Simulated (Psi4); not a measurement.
# A workflow on HBr (hydrogen bromide)

Wanted: a structure relaxation (TPSS/def2-SVP), then vibrational wavenumbers of HBr (hydrogen bromide). Input form: an ASE script.

The calculation is run with Psi4 1.11.

**Experimental background.**

From NIST CCCBDB, for the gas: dipole moment 0.83 D.

The results are compared with them further down.

### Step 1. The molecule

The species is HBr (2 atoms), meant as a singlet with charge 0. SMILES: `Br`. Geometry: relaxed at PBE0-D4/def2-TZVP. The run starts from this shape.

Bond lengths: Br1–H2 1.420 Å.

### Step 2. A structure relaxation at TPSS/def2-SVP (density fitting) (run 1)

brh_ase.py reads:

```python
import numpy as np
from ase.calculators.psi4 import Psi4
from ase import Atoms
from ase.optimize import LBFGS

atoms = Atoms(['Br', 'H'], positions=[
    [-0.603220, 0.217960, -0.305050],
    [0.603220, -0.217960, 0.305050],
])
calc = Psi4(atoms=atoms, method='tpss', basis='def2-SVP', memory='1600MB', num_threads=1, charge=0, multiplicity=1, label='psi4-calc', reference='rks')
atoms.calc = calc

opt = LBFGS(atoms)
done = opt.run(fmax=0.01, steps=60)
print('converged:', done)
for s, p in zip(atoms.symbols, atoms.positions):
    print(f'{s:2s} {p[0]:12.6f} {p[1]:12.6f} {p[2]:12.6f}')
```

The run is started by

```sh
$ python brh_ase.py
```

psi4-calc.dat:

```text
[...]
  Running in c1 symmetry.
[...]
  Nuclear repulsion =   12.953675080417996
[...]
  Multiplicity = 1
[...]
  Nalpha       = 18
  Nbeta        = 18
[...]
    Number of basis functions: 37
[...]
   @DF-RKS iter   1: -2574.02909332354284   -1.10389e+00   3.82937e-02 ADIIS/DIIS
[...]
   @DF-RKS iter   9: -2574.35619179618016   -4.54747e-13   1.83728e-09 DIIS
[...]
    Orbital Energies [Eh]
    ---------------------
    Doubly Occupied:
       1A   -481.669327     2A    -61.921687     3A    -55.773018
       4A    -55.768700     5A    -55.768700     6A     -8.479419
       7A     -6.328902     8A     -6.314544     9A     -6.314544
      10A     -2.494782    11A     -2.490861    12A     -2.490861
      13A     -2.480137    14A     -2.480137    15A     -0.732379
      16A     -0.408269    17A     -0.268069    18A     -0.268069
[...]
  @DF-RKS Final Energy: -2574.35619179618016
   => Energetics <=
    Nuclear Repulsion Energy =             12.9536750804179963
    One-Electron Energy =               -3607.7181502285584429
    Two-Electron Energy =                1111.9838463775458877
    DFT Exchange-Correlation Energy =     -91.5755630255858932
    Empirical Dispersion Energy =           0.0000000000000000
    VV10 Nonlocal Energy =                  0.0000000000000000
    Total Energy =                      -2574.3561917961801555
[...]
 Multipole Moments:
 ------------------------------------------------------------------------------------
     Multipole            Electronic (a.u.)      Nuclear  (a.u.)        Total (a.u.)
 ------------------------------------------------------------------------------------
 L = 1.  Multiply by 2.5417464519 to convert [e a0] to [Debye]
 Dipole X            :         -0.9106530            1.2531058            0.3424528
 Dipole Y            :          0.3290440           -0.4527816           -0.1237376
 Dipole Z            :         -0.4605197            0.6336990            0.1731793
 Magnitude           :                                                    0.4032072
[...]
  -Total Gradient:
     Atom            X                  Y                   Z
    ------   -----------------  -----------------  -----------------
       1        0.000040748523    -0.000014723569     0.000020606651
       2       -0.000008340837     0.000003013780    -0.000004217994
[...]
```

On the terminal:

```text
Step     Time          Energy          fmax
LBFGS:    0 hh:mm:ss   -70051.798984        0.242075
LBFGS:    1 hh:mm:ss   -70051.800023        0.064062
LBFGS:    2 hh:mm:ss   -70051.800099        0.002467
converged: True
Br    -0.607210     0.219402    -0.307068
H      0.607154    -0.219381     0.307039
```

Run time: 14 s. Hardware: 1 thread of Intel Xeon Platinum 8259CL at 2.50GHz (Skylake/Cascade Lake), shared host; peak memory 0.37 GiB.

Steps, from the record of the run:

| step | energy from the first frame kept (eV) | largest force (eV/Å) |
| --- | --- | --- |
| 0 | 0.0000 | 0.2421 |
| 1 | -0.0010 | 0.0641 |
| 2 | -0.0011 | 0.0025 |

After the run. Bond lengths: Br1–H2 1.430 Å.

### Step 3. Vibrational wavenumbers at TPSS/def2-SVP (density fitting) (run 2)

brh.xyz reads:

```xyz
2
BrH
Br    -0.603320     0.217996    -0.305101
H      0.611044    -0.220787     0.309006
```

run_ase.py reads:

```python
import numpy as np
from ase.calculators.psi4 import Psi4
from ase.io import read
from ase.vibrations import Vibrations

mol = read('brh.xyz')
calc = Psi4(atoms=mol, method='tpss', basis='def2-SVP', memory='1600MB', num_threads=1, charge=0, multiplicity=1, label='psi4-calc')
mol.calc = calc

vib = Vibrations(mol, delta=0.005)
vib.run()
vib.summary()
```

The run is started by

```sh
$ python run_ase.py
```

psi4-calc.dat:

```text
[...]
  Running in c1 symmetry.
[...]
  Nuclear repulsion =   12.934179234539721
[...]
  Multiplicity = 1
[...]
  Nalpha       = 18
  Nbeta        = 18
[...]
    Number of basis functions: 37
[...]
   @DF-RKS iter   1: -2574.02897407222144   -1.10493e+00   3.82949e-02 DIIS/ADIIS
[...]
   @DF-RKS iter   9: -2574.35618971394433    2.27374e-12   1.82203e-09 DIIS
[...]
    Orbital Energies [Eh]
    ---------------------
    Doubly Occupied:
       1A   -481.669368     2A    -61.921718     3A    -55.773056
       4A    -55.768730     5A    -55.768730     6A     -8.479439
       7A     -6.328932     8A     -6.314558     9A     -6.314558
      10A     -2.494800    11A     -2.490883    12A     -2.490883
      13A     -2.480148    14A     -2.480148    15A     -0.732132
      16A     -0.408070    17A     -0.268035    18A     -0.268035
[...]
  @DF-RKS Final Energy: -2574.35618971394433
   => Energetics <=
    Nuclear Repulsion Energy =             12.9341792345397213
    One-Electron Energy =               -3607.6799376119197404
    Two-Electron Energy =                1111.9645176700871616
    DFT Exchange-Correlation Energy =     -91.5749490066519485
    Empirical Dispersion Energy =           0.0000000000000000
    VV10 Nonlocal Energy =                  0.0000000000000000
    Total Energy =                      -2574.3561897139443317
[...]
 Multipole Moments:
 ------------------------------------------------------------------------------------
     Multipole            Electronic (a.u.)      Nuclear  (a.u.)        Total (a.u.)
 ------------------------------------------------------------------------------------
 L = 1.  Multiply by 2.5417464519 to convert [e a0] to [Debye]
 Dipole X            :         -0.9109305            1.2531063            0.3421758
 Dipole Y            :          0.3291442           -0.4527817           -0.1236375
 Dipole Z            :         -0.4644106            0.6388586            0.1744481
 Magnitude           :                                                    0.4034881
[...]
  -Total Gradient:
     Atom            X                  Y                   Z
    ------   -----------------  -----------------  -----------------
       1       -0.000845704798     0.000305576332    -0.000431157137
       2        0.000877994282    -0.000317243406     0.000447618960
[...]
```

On the terminal:

```text
---------------------
  #    meV     cm^-1
---------------------
  0    1.7i     14.0i
  1    1.3i     10.6i
  2    0.0i      0.0i
  3    0.2       1.5
  4    0.2       2.0
  5  324.5    2617.2
---------------------
Zero-point energy: 0.162 eV
```

It took 49 s on 1 thread of Intel Xeon Platinum 8259CL at 2.50GHz (Skylake/Cascade Lake), shared host; peak memory 0.46 GiB.

### Step 4. Outcome

```
                                     quantity           value
run 1, TPSS/def2-SVP: total energy at the end  -2574.35619 Eh
          run 1, TPSS/def2-SVP: dipole moment          1.02 D
            run 1, TPSS/def2-SVP: HOMO energy        -7.29 eV
            run 1, TPSS/def2-SVP: LUMO energy        -0.73 eV
          run 1, TPSS/def2-SVP: HOMO–LUMO gap         6.56 eV
            run 1, TPSS/def2-SVP: bond length         1.430 Å
```

In words: The optimisation (run 1, TPSS/def2-SVP) took 2 steps and changed the energy by -0.001 eV. The measured dipole moment is 0.83 D (NIST CCCBDB); the computed value is 0.19 D (23 %) too high.
